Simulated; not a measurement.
# Cu3Te: candidate structures, part 2 of 2

Which of 2 starting structures gives the lowest energy for Cu3Te? Each is relaxed alike.

DFT PBE, scalar-relativistic, plane waves, PAW.

## 6. The relaxation (candidate B)

File input.yaml:

```yaml
crystal:
  lattice:
    - [5.0038665146, 0.0, 0.0]
    - [0.0, 5.0038665146, 0.0]
    - [0.0, 0.0, 5.0038665146]
  atoms:
    - { symbol: Cu, position: [0.0, 0.5, 0.25] }
    - { symbol: Cu, position: [0.0, 0.5, 0.75] }
    - { symbol: Cu, position: [0.25, 0.0, 0.5] }
    - { symbol: Cu, position: [0.75, 0.0, 0.5] }
    - { symbol: Cu, position: [0.5, 0.75, 0.0] }
    - { symbol: Cu, position: [0.5, 0.25, 0.0] }
    - { symbol: Te, position: [0.0, 0.0, 0.0] }
    - { symbol: Te, position: [0.5, 0.5, 0.5] }
basis:
  ecutwfc: 420
kpoints:
  mp_grid: { grid: [8, 8, 8] }
hamiltonian:
  xc: pbe
scf:
  occupations: { method: gaussian, width: 0.1 }
output:
  forces: true
  stress: true
  eigenvalues: true
relax:
  adjacent_minimum: "off"
  f_tol: 0.01
  max_steps: 80
  cell: { stress_tol: 0.05 }
```

Launch:

```
$ dft run input.yaml --threads 1 --pin off --max-ram 2560MiB --backend cpu --events-out ev --progress --plain --runs-dir out
```

Log:

```text
Warning: RAYON_NUM_THREADS=1 ignored (pool sized by the plan → 1); use --threads N
Engine: dft, x86_64-unknown-linux-gnu
Pseudopotentials: kind: paw
Pseudopotential: Cu, paw, valence charge 19, recommended cutoff 420 eV (normal), Cu.paw
Pseudopotential: Te, paw, valence charge 16, recommended cutoff 420 eV (normal), Te.paw
Functional definition: PBE
  parameter kappa = 0.804
  parameter beta = 0.06672455060314922
  exchange = pbe_x(kappa = kappa, mu = beta*pi^2/3)
  correlation = pbe_c(beta = beta)
Crystal: 8 atoms, lattice volume = 125.290 Å³
Basis set: ecut = 420 eV, 2469 PW (Γ), exchange–correlation on 72×72×72 points (8 copies of the dense FFT grid, shifted against one another)
Bands: 88, of which v1, the nominal top of the filled ones, is band 73 counted from 1 (72 counted from 0)
Symmetry: 48 space group operations
Space group: Pm-3n (ITA 223), of the structure as read, at distance tolerance 5.0e-5 Å
k-points: 35 of 512
Non-local potential: Cu, projectors of the file, l = 0: 3, l = 1: 2, l = 2: 3, l = 3: 1
Non-local potential: Te, projectors of the file, l = 0: 2, l = 1: 2, l = 2: 2, l = 3: 2
PAW form: soft (Blöchl's): semilocal exchange-correlation on the pseudo side does not see the compensation charge
PAW one-centre angular grid: Cu, 590 points (default); XC on 64 Gauss nodes
PAW one-centre angular grid: Te, 590 points (default); XC on 64 Gauss nodes
Initial density: superposition of atomic densities (neutral atoms: chi_scale 0, normalization atom), corrected by the library's trained network
Initial wavefunctions: pseudopotential atomic-orbital guess
Functional: x = pbe(κ = 0.804, μ = 0.2195149727645171), c = pbe(β = 0.06672455060314922)
SCF iter   1: F=—  HF=-53708.955313 eV  |F-HF|=—  |Δ(HF+E_count)|=         —  Δρ=2.42e-3  dr2=4.41e-3  ethr=1.77e-3  ⟨swp⟩=5.1  Hψ=10872  notcnv=0  defer=34
preconditioner: auto → Kerker (q_TF=auto, 2.799 Å⁻¹)  [metal: Δε(μ)=0.071 eV  Ē_g=8.723 eV  σ=0.100 eV  W_gap=0.38  n_scr=32 (ndim 8)  ℏωp=29.3 eV  f_vac=0.000  D(μ)=3.29/eV (n_scr^D=26)]
SCF iter   2: F=—  HF=-53708.953860 eV  |F-HF|=—  |Δ(HF+E_count)|=   1.45e-3  Δρ=1.49e-3  dr2=2.07e-3  ethr=3.02e-6  ⟨swp⟩=2.0  Hψ=4952  notcnv=0  defer=61
SCF iter   3: F=—  HF=-53708.953147 eV  |F-HF|=—  |Δ(HF+E_count)|=   7.13e-4  Δρ=2.76e-4  dr2=9.82e-5  ethr=1.42e-6  ⟨swp⟩=2.1  Hψ=4147  notcnv=0  defer=61
SCF iter   4: F=—  HF=-53708.953181 eV  |F-HF|=—  |Δ(HF+E_count)|=   3.38e-5  Δρ=1.11e-4  dr2=1.81e-5  ethr=6.73e-8  ⟨swp⟩=2.0  Hψ=3778  notcnv=0  defer=61
SCF iter   5: F=—  HF=-53708.953179 eV  |F-HF|=—  |Δ(HF+E_count)|=   1.79e-6  Δρ=1.06e-4  dr2=8.20e-6  ethr=1.24e-8  ⟨swp⟩=2.4  Hψ=4751  notcnv=0  defer=61
SCF iter   6: F=—  HF=-53708.953176 eV  |F-HF|=—  |Δ(HF+E_count)|=   2.88e-6  Δρ=2.05e-5  dr2=2.27e-7  ethr=5.61e-9  ⟨swp⟩=2.7  Hψ=5047  notcnv=0  defer=61
SCF iter   7: F=-53708.953176 eV  HF=-53708.953176 eV  |F-HF|=1.48e-9  |Δ(HF+E_count)|=   3.80e-7  Δρ=8.44e-6  dr2=5.90e-8  ethr=6.85e-11  ⟨swp⟩=8.8  Hψ=14528  notcnv=0
SCF 1 converged in 7 iterations: F = -53708.953176 eV  dr2 = 5.90e-8
relax step   1: F+E_penalty+E_count = -53708.95317626 eV  Δ(F+E_penalty+E_count) = +0.000e0 eV  max|allowed force component| = 3.123e-17 eV/Å  Δτ_max = 0.0000 Å  P = +1.649 GPa  Ω = 125.290 Å³  (7 SCF iters, dr2 threshold 1.00e-7 eV, accepted)
Crystal: 8 atoms, lattice volume = 127.757 Å³
Basis set: ecut = 420 eV, 2517 PW (Γ), exchange–correlation on 72×72×72 points (8 copies of the dense FFT grid, shifted against one another)
Initial density: handed on by an earlier stage of this run
Initial wavefunctions: those handed on with the density
iter 1 solved again at ethr=1.28e-5 eV; its pass at ethr=3.10e-3 eV (dr2=1.86e-2 eV) is discarded
SCF iter   1: F=—  HF=-53708.966554 eV  |F-HF|=—  |Δ(HF+E_count)|=         —  Δρ=4.67e-3  dr2=1.87e-2  ethr=1.28e-5  ⟨swp⟩=1.8  Hψ=12610  notcnv=0
preconditioner: auto → Kerker (q_TF=auto, 2.790 Å⁻¹)  [metal: Δε(μ)=0.048 eV  Ē_g=8.633 eV  σ=0.100 eV  W_gap=0.26  n_scr=56 (ndim 8)  ℏωp=29.0 eV  f_vac=0.000  D(μ)=3.30/eV (n_scr^D=26)]
SCF iter   2: F=—  HF=-53708.963340 eV  |F-HF|=—  |Δ(HF+E_count)|=   3.21e-3  Δρ=8.74e-4  dr2=1.02e-3  ethr=1.28e-5  ⟨swp⟩=2.0  Hψ=4054  notcnv=0
SCF iter   3: F=—  HF=-53708.962864 eV  |F-HF|=—  |Δ(HF+E_count)|=   4.76e-4  Δρ=7.00e-4  dr2=6.27e-4  ethr=6.97e-7  ⟨swp⟩=2.0  Hψ=4134  notcnv=0
SCF iter   4: F=—  HF=-53708.962767 eV  |F-HF|=—  |Δ(HF+E_count)|=   9.76e-5  Δρ=1.73e-4  dr2=2.02e-5  ethr=4.29e-7  ⟨swp⟩=2.0  Hψ=4058  notcnv=0
SCF iter   5: F=—  HF=-53708.962794 eV  |F-HF|=—  |Δ(HF+E_count)|=   2.75e-5  Δρ=3.69e-5  dr2=1.42e-6  ethr=1.38e-8  ⟨swp⟩=2.0  Hψ=5643  notcnv=0
SCF iter   6: F=-53708.962794 eV  HF=-53708.962794 eV  |F-HF|=3.63e-8  |Δ(HF+E_count)|=   3.39e-8  Δρ=1.02e-5  dr2=1.16e-7  ethr=5.48e-10  ⟨swp⟩=5.1  Hψ=11309  notcnv=0
SCF 2 converged in 6 iterations: F = -53708.962794 eV  dr2 = 1.16e-7
relax step   2: F+E_penalty+E_count = -53708.96279434 eV  Δ(F+E_penalty+E_count) = -9.618e-3 eV  max|allowed force component| = 6.194e-17 eV/Å  Δτ_max = 0.0000 Å  P = -0.178 GPa  Ω = 127.757 Å³  energy of the carried Pulay correction = -1.428e-3 eV  (6 SCF iters, dr2 threshold 8.00e-7 eV, accepted)
Crystal: 8 atoms, lattice volume = 127.512 Å³
iter 1 solved again at ethr=1.13e-7 eV; its pass at ethr=3.10e-3 eV (dr2=1.65e-4 eV) is discarded
SCF iter   1: F=—  HF=-53708.963076 eV  |F-HF|=—  |Δ(HF+E_count)|=         —  Δρ=4.50e-4  dr2=1.74e-4  ethr=1.13e-7  ⟨swp⟩=2.0  Hψ=11307  notcnv=0
preconditioner: auto → Kerker (q_TF=auto, 2.791 Å⁻¹)  [metal: Δε(μ)=0.045 eV  Ē_g=8.611 eV  σ=0.100 eV  W_gap=0.25  n_scr=32 (ndim 8)  ℏωp=29.0 eV  f_vac=0.000  D(μ)=3.30/eV (n_scr^D=26)]
SCF iter   2: F=—  HF=-53708.963079 eV  |F-HF|=—  |Δ(HF+E_count)|=   3.07e-6  Δρ=8.46e-5  dr2=9.47e-6  ethr=1.13e-7  ⟨swp⟩=2.0  Hψ=4059  notcnv=0
SCF iter   3: F=—  HF=-53708.963077 eV  |F-HF|=—  |Δ(HF+E_count)|=   1.91e-6  Δρ=6.47e-5  dr2=5.40e-6  ethr=6.49e-9  ⟨swp⟩=2.0  Hψ=4066  notcnv=0
SCF iter   4: F=—  HF=-53708.963076 eV  |F-HF|=—  |Δ(HF+E_count)|=   9.88e-7  Δρ=1.57e-5  dr2=1.69e-7  ethr=3.70e-9  ⟨swp⟩=2.0  Hψ=4070  notcnv=0
iter 5 did not close the SCF: its close was put off for the readings that it lacked (scf_convergence_deferred on its scf_iter line)
SCF iter   5: F=-53708.963076 eV  HF=-53708.963076 eV  |F-HF|=9.34e-9  |Δ(HF+E_count)|=   2.47e-7  Δρ=4.11e-6  dr2=1.17e-8  ethr=1.16e-10  ⟨swp⟩=2.0  Hψ=5643  notcnv=0
SCF iter   6: F=-53708.963076 eV  HF=-53708.963076 eV  |F-HF|=5.68e-10  |Δ(HF+E_count)|=  9.97e-10  Δρ=1.34e-6  dr2=1.45e-9  ethr=7.99e-12  ⟨swp⟩=2.0  Hψ=10608  notcnv=0
SCF 3 converged in 6 iterations: F = -53708.963076 eV  dr2 = 1.45e-9
relax step   3: F+E_penalty+E_count = -53708.96307650 eV  Δ(F+E_penalty+E_count) = -2.822e-4 eV  max|allowed force component| = 3.318e-17 eV/Å  Δτ_max = 0.0000 Å  P = -0.007 GPa  Ω = 127.512 Å³  energy of the carried Pulay correction = -1.288e-3 eV  (6 SCF iters, dr2 threshold 7.95e-8 eV, accepted)
Initial wavefunctions: pseudopotential atomic-orbital guess (no wavefunctions were taken with the density)
iter 1 solved again at ethr=5.72e-8 eV; its pass at ethr=3.10e-3 eV (dr2=8.36e-5 eV) is discarded
SCF iter   1: F=—  HF=-53708.964217 eV  |F-HF|=—  |Δ(HF+E_count)|=         —  Δρ=1.05e-4  dr2=4.99e-7  ethr=5.72e-8  ⟨swp⟩=4.0  Hψ=19035  notcnv=0
preconditioner: auto → Kerker (q_TF=auto, 2.791 Å⁻¹)  [metal: Δε(μ)=0.045 eV  Ē_g=8.614 eV  σ=0.100 eV  W_gap=0.25  n_scr=32 (ndim 8)  ℏωp=29.0 eV  f_vac=0.000  D(μ)=3.30/eV (n_scr^D=26)]
SCF iter   2: F=—  HF=-53708.964288 eV  |F-HF|=—  |Δ(HF+E_count)|=   7.19e-5  Δρ=5.89e-5  dr2=7.76e-7  ethr=3.42e-10  ⟨swp⟩=2.1  Hψ=5677  notcnv=0
SCF iter   3: F=—  HF=-53708.964300 eV  |F-HF|=—  |Δ(HF+E_count)|=   1.13e-5  Δρ=1.90e-5  dr2=7.98e-8  ethr=3.42e-10  ⟨swp⟩=2.4  Hψ=4244  notcnv=0
SCF iter   4: F=—  HF=-53708.964301 eV  |F-HF|=—  |Δ(HF+E_count)|=   1.23e-6  Δρ=1.39e-6  dr2=1.88e-9  ethr=5.46e-11  ⟨swp⟩=2.0  Hψ=4383  notcnv=0
SCF iter   5: F=—  HF=-53708.964301 eV  |F-HF|=—  |Δ(HF+E_count)|=   4.82e-9  Δρ=7.04e-7  dr2=1.05e-10  ethr=1.28e-12  ⟨swp⟩=2.0  Hψ=5632  notcnv=0
SCF iter   6: F=-53708.964301 eV  HF=-53708.964301 eV  |F-HF|=2.18e-11  |Δ(HF+E_count)|=  7.57e-10  Δρ=1.57e-7  dr2=1.03e-11  ethr=1.00e-12  ⟨swp⟩=4.5  Hψ=11068  notcnv=0
SCF 4 converged in 6 iterations: F = -53708.964301 eV  dr2 = 1.03e-11
relax step   4: F+E_penalty+E_count = -53708.96430108 eV  Δ(F+E_penalty+E_count) = -1.225e-3 eV  max|allowed force component| = 2.819e-17 eV/Å  Δτ_max = 0.0000 Å  P = -0.017 GPa  Ω = 127.512 Å³  stress off target by 1.74e-2 GPa  SCF on the basis re-selected at this cell (its energy is not comparable with the rows above)  (6 SCF iters)
basis re-selected at this cell: Δ(F+E_penalty+E_count) = -1.225e-3 eV, ΔP = -0.011 GPa vs the last step (what re-selecting the basis moved, of the pressure what is left beyond the Pulay correction that the steps carried, after the strain that the cell walked since its last selection, with what the two solves' SCF thresholds leave and, on support functions, any second-order correction that the steps lacked; it is no measure of the basis error at this ecutwfc). This SCF's stress stands 1.74e-2 GPa from its target on what of the cell is left free (relax.cell.stress_tol is 5.00e-2 GPa) and its largest allowed force component is 2.82e-17 eV/Å (relax.f_tol is 1.00e-2 eV/Å): within both
SCF converged after 6 iterations
Free energy (F): -53708.964301 eV
Harris-Foulkes:  -53708.964301 eV  (|F-HF|=2.18e-11)
Internal energy: -53708.947783 eV  (E = F + TS)
E sigma→0 (E₀):  -53708.956042 eV
Entropy (-TS):   -0.016518 eV (-2.065 meV/atom)
Fermi energy:    15.036641 eV
--- Per-component energies (eV) ---
  E_band       = -2736.626310
  E_kinetic    = 2162.249551
  E_local      = -28750.211819  (includes V_loc(G=0)·N_el)
  E_nonlocal   = 1759.473661
  E_hartree    = 13262.905847
  E_xc         = -780.299586
  E_vxc        = -894.251764  (∫ρ·V_xc dr)
  E_paw        = -19339.254852  (= ΣΔE_a)
  E_vpaw       = -3539.699118  (= ΣTr[D̂ρ^β])
  E_aug_tail   = 0.001424  (compensation charges beyond the density's cutoff)
  E_ewald      = -22023.812009
  E_smearing   = -0.016518  (= −TS)
  E_closure    = -0.000000  (closes the sum)
  Σ components = -53708.964301   (vs F -53708.964301, Δ=0.00e0)
--- Forces (eV/Å), atoms counted from 1 ---
  atom   1  Cu     0.00000000     0.00000000    -0.00000000
  atom   2  Cu    -0.00000000    -0.00000000     0.00000000
  atom   3  Cu     0.00000000    -0.00000000    -0.00000000
  atom   4  Cu    -0.00000000     0.00000000     0.00000000
  atom   5  Cu    -0.00000000     0.00000000     0.00000000
  atom   6  Cu     0.00000000     0.00000000    -0.00000000
  atom   7  Te     0.00000000     0.00000000    -0.00000000
  atom   8  Te     0.00000000     0.00000000     0.00000000
  max |Σ_I F_I| component: 1.04e-17 eV/Å
--- Stress (GPa, compression-positive) ---
       -0.017392       0.000000       0.000000
        0.000000      -0.017392      -0.000000
        0.000000      -0.000000      -0.017392
  P = ⅓ Tr σ = -0.0174 GPa (-0.174 kbar)
--- Band table (eV; the first three rows and the last of 35) ---
  k-point 0: bands = ["-97.7141", "-97.7134", "-97.7134", "-97.7079", "-97.7079", "-97.7079", "-55.1774", "-55.1774", "-55.1746", "-55.1087", "-55.1087", "-55.1087", "-55.0868", "-55.0868", "-55.0868", "-55.0801", "-55.0801", "-55.0801", "-55.0784", "-55.0784", "-55.0784", "-55.0765", "-55.0765", "-55.0765", "-22.9415", "-22.9415", "-22.9415", "-22.9401", "-22.9401", "-22.9399", "-22.9399", "-22.9399", "-22.9393", "-22.9393", "1.3695", "2.8129", "9.0331", "9.0331", "9.0331", "10.0614", "10.0614", "10.0614", "10.3919", "10.3919", "10.8289", "11.2045", "11.2045", "11.2045", "11.5647", "11.7599", "11.7599", "11.7599", "11.8146", "11.8146", "12.3299", "12.3299", "12.3299", "12.5590", "12.5590", "12.6265", "12.6265", "12.6265", "12.6375", "12.6375", "12.6375", "12.7641", "13.0563", "13.1900", "13.1900", "13.1900", "13.2566", "13.2566", "14.5900", "14.5900", "14.5900", "17.7112", "17.7112", "18.3961", "18.3961", "18.3961", "19.7935", "19.7935", "19.7935", "21.4729", "22.1287", "22.1287", "22.1287", "22.5042"]
  k-point 1: bands = ["-97.7140", "-97.7134", "-97.7133", "-97.7081", "-97.7078", "-97.7078", "-55.1773", "-55.1763", "-55.1732", "-55.1113", "-55.1087", "-55.1087", "-55.0867", "-55.0867", "-55.0866", "-55.0803", "-55.0802", "-55.0802", "-55.0783", "-55.0782", "-55.0782", "-55.0766", "-55.0766", "-55.0766", "-22.9414", "-22.9414", "-22.9414", "-22.9401", "-22.9400", "-22.9400", "-22.9400", "-22.9399", "-22.9393", "-22.9393", "1.4289", "2.7746", "8.8050", "9.0817", "9.0817", "9.7306", "10.0541", "10.0541", "10.5126", "10.5137", "10.9516", "11.2120", "11.2181", "11.2181", "11.5751", "11.7582", "11.7606", "11.7606", "11.8301", "11.8301", "12.3024", "12.3251", "12.3251", "12.5265", "12.5400", "12.6127", "12.6127", "12.6297", "12.6297", "12.6505", "12.6505", "12.7354", "12.9148", "12.9639", "13.1721", "13.1721", "13.2993", "13.8793", "14.4690", "14.4690", "14.8169", "17.0763", "18.0297", "18.2260", "18.2260", "18.4909", "20.3537", "20.3537", "20.3939", "20.6528", "21.0860", "21.0860", "22.1263", "23.1817"]
  k-point 2: bands = ["-97.7139", "-97.7135", "-97.7127", "-97.7087", "-97.7079", "-97.7079", "-55.1771", "-55.1760", "-55.1664", "-55.1186", "-55.1087", "-55.1087", "-55.0865", "-55.0865", "-55.0858", "-55.0810", "-55.0804", "-55.0804", "-55.0781", "-55.0780", "-55.0780", "-55.0769", "-55.0769", "-55.0768", "-22.9413", "-22.9413", "-22.9413", "-22.9402", "-22.9402", "-22.9401", "-22.9400", "-22.9399", "-22.9394", "-22.9393", "1.5994", "2.6520", "8.4364", "9.1755", "9.2112", "9.2112", "10.0323", "10.0323", "10.7234", "10.7611", "11.0891", "11.2369", "11.2547", "11.2547", "11.6045", "11.7375", "11.7375", "11.7500", "11.8371", "11.8397", "12.1842", "12.3204", "12.3204", "12.4787", "12.5028", "12.5804", "12.5829", "12.5829", "12.6244", "12.6244", "12.6719", "12.6791", "12.7166", "12.7750", "13.1011", "13.1011", "13.6283", "14.2145", "14.2145", "14.8838", "15.3039", "16.2678", "18.1157", "18.1157", "18.7702", "18.9147", "19.1733", "20.0354", "20.0354", "21.3570", "21.6086", "21.6086", "22.1381", "23.4423"]
  k-point 34: bands = ["-97.7107", "-97.7107", "-97.7107", "-97.7107", "-97.7107", "-97.7107", "-55.1427", "-55.1427", "-55.1427", "-55.1427", "-55.1427", "-55.1427", "-55.0843", "-55.0843", "-55.0803", "-55.0803", "-55.0803", "-55.0803", "-55.0803", "-55.0803", "-55.0786", "-55.0786", "-55.0786", "-55.0786", "-22.9409", "-22.9409", "-22.9409", "-22.9409", "-22.9409", "-22.9409", "-22.9393", "-22.9393", "-22.9393", "-22.9393", "2.5236", "2.5236", "8.6290", "8.6290", "8.6290", "8.6290", "8.6290", "8.6290", "11.4871", "11.4871", "11.4871", "11.4871", "11.4871", "11.4871", "11.7344", "11.7344", "11.7344", "11.7344", "11.7344", "11.7344", "11.8601", "11.8601", "11.8601", "11.8601", "12.3872", "12.3872", "12.3872", "12.3872", "12.3872", "12.3872", "12.5987", "12.5987", "12.6233", "12.6233", "12.6233", "12.6233", "12.6233", "12.6233", "18.7325", "18.7325", "18.7325", "18.7325", "18.7325", "18.7325", "19.6804", "19.6804", "21.7238", "21.7238", "21.7238", "21.7238", "22.7584", "22.7584", "22.7584", "22.7584"]
--- Relaxed structure (3 steps of the walk, 3 accepted, 1 SCFs on fresh bases) ---
  F+E_penalty+E_count = -53708.96430108 eV   max|allowed force component| = 2.819e-17 eV/Å   (the final SCF, on the basis selected at the relaxed cell)
  cell:  # Å, volume = 127.5122 Å³
    - [5.033274384186969, 5.817913373669775e-34, -7.0617431294198645e-34]
    - [5.817913373669775e-34, 5.033274384186969, 6.419766481290786e-35]
    - [-6.419766481290786e-34, 6.419766481290786e-35, 5.033274384186969]
  atoms:
    - { symbol: Cu, position: [2.365459673103624e-35, 0.5, 0.25] }
    - { symbol: Cu, position: [3.888976072729688e-35, 0.5, 0.7500000000000001] }
    - { symbol: Cu, position: [0.25, 8.20268245752618e-35, 0.5] }
    - { symbol: Cu, position: [0.7500000000000001, -7.834332275379747e-35, 0.5] }
    - { symbol: Cu, position: [0.5, 0.7500000000000001, 9.471861826622574e-36] }
    - { symbol: Cu, position: [0.5, 0.25, -9.772555852864547e-36] }
    - { symbol: Te, position: [-4.6908268093749835e-35, 5.0491538573133515e-36, -4.9614514329927704e-36] }
    - { symbol: Te, position: [0.5, 0.5, 0.5] }
```

Wall time 3.1 min (1 thread of an x86-64 CPU, shared host); peak memory 0.62 GiB.

The steps of the relaxation:

| step | energy from step 1 (eV/cell) | largest force component (eV/Å) | pressure (GPa) | volume (Å³) |
| --- | --- | --- | --- | --- |
| 1 | 0.0000 | 0.0000 | 1.65 | 125.29 |
| 2 | -0.0096 | 0.0000 | -0.18 | 127.76 |
| 3 | -0.0099 | 0.0000 | -0.01 | 127.51 |
| 4 | -0.0111 | 0.0000 | -0.02 | 127.51 |

Step 1 is the start. Step 4 repeats the geometry before it on a plane-wave basis chosen anew for that cell, so its energy need not be comparable with the rows above.

|  | before | after | change |
| --- | --- | --- | --- |
| a (Å) | 5.004 | 5.033 | +0.6 % |
| b (Å) | 5.004 | 5.033 | +0.6 % |
| c (Å) | 5.004 | 5.033 | +0.6 % |
| volume (Å³/atom) | 15.66 | 15.94 | +1.8 % |
| shortest distance (Å) | 2.502 | 2.517 | +0.6 % |
| space group (0.01 Å) | Pm-3n | Pm-3n | same |

Forces and stress were held to the start's 48 operations: a distortion of lower symmetry was not tested.

## 7. Changing settings: mp_grid.grid [12, 12, 12]

input.yaml: that of step 6 with these lines changed.

```diff
@@ -2,5 +2,5 @@
   lattice:
-    - [5.0038665146, 0.0, 0.0]
-    - [0.0, 5.0038665146, 0.0]
-    - [0.0, 0.0, 5.0038665146]
+    - [5.0332743842, 0.0, 0.0]
+    - [0.0, 5.0332743842, 0.0]
+    - [0.0, 0.0, 5.0332743842]
   atoms:
@@ -17,3 +17,3 @@
 kpoints:
-  mp_grid: { grid: [8, 8, 8] }
+  mp_grid: { grid: [12, 12, 12] }
 hamiltonian:
@@ -24,8 +24,3 @@
   forces: true
+  eigenvalues: true
   stress: true
-  eigenvalues: true
-relax:
-  adjacent_minimum: "off"
-  f_tol: 0.01
-  max_steps: 80
-  cell: { stress_tol: 0.05 }
```

Launch:

```
$ dft run input.yaml --threads 1 --pin off --max-ram 2560MiB --backend cpu --events-out ev --progress --plain --runs-dir out
```

Log, shortened:

```text
Warning: RAYON_NUM_THREADS=1 ignored (pool sized by the plan → 1); use --threads N
[...]
[... 4 set-up lines as earlier in the session ...]
[...]
Crystal: 8 atoms, lattice volume = 127.512 Å³
[...]
  atom   5  Cu    -0.00000000     0.00000000     0.00000000
  atom   6  Cu     0.00000000    -0.00000000     0.00000000
  atom   7  Te     0.00000000    -0.00000000     0.00000000
  atom   8  Te     0.00000000     0.00000000     0.00000000
[...]
--- Stress (GPa, compression-positive) ---
       -0.155991       0.000000       0.000000
        0.000000      -0.155991       0.000000
        0.000000       0.000000      -0.155991
  P = ⅓ Tr σ = -0.1560 GPa (-1.560 kbar)
--- Band table (eV; the first three rows and the last of 84) ---
[...]
```

Run time: 98 s. Hardware: 1 thread of an x86-64 CPU, shared host; peak memory 0.88 GiB.

| run | ending | energy change | pressure (GPa) | gap (eV) | force (eV/Å) | cycles | time |
| --- | --- | --- | --- | --- | --- | --- | --- |
| step 6 | converged | 0 | 0.0 | 0.00 | 0.00 | - | 3.1 min |
| variant | converged | -0.3 meV/atom | -0.2 | 0.00 | 0.00 | 7 | 98 s |

Changing the k-point mesh hardly moves the energy: -0.3 meV/atom.

## 8. Ranking

The summary covers parts 1 to 2.

Formation energies count from the elements, computed with the same settings in runs not shown here.

```
candidate                                                             start  space group at the end  atoms  volume (Å³/atom)  energy above the lowest (meV/atom)  gap on the mesh (eV)  formation energy (eV/atom)
        A  structure listed in a database for this formula (Pm-3m, No. 221)                   Pm-3m      4             15.50                                 0.0                  0.00                      +0.161
        B                                         A15 type (Pm-3n, No. 223)                   Pm-3n      8             15.94                                90.2                  0.00                      +0.251
```

What this shows: A (Pm-3m) is lowest, 90 meV/atom under B. Other structures, not tried here, may lie lower. The lowest formation energy here, +0.16 eV/atom, is positive, so the elements lie lower than the structures tried; another structure of the compound can lie lower. Spin-orbit coupling is left out for Te.
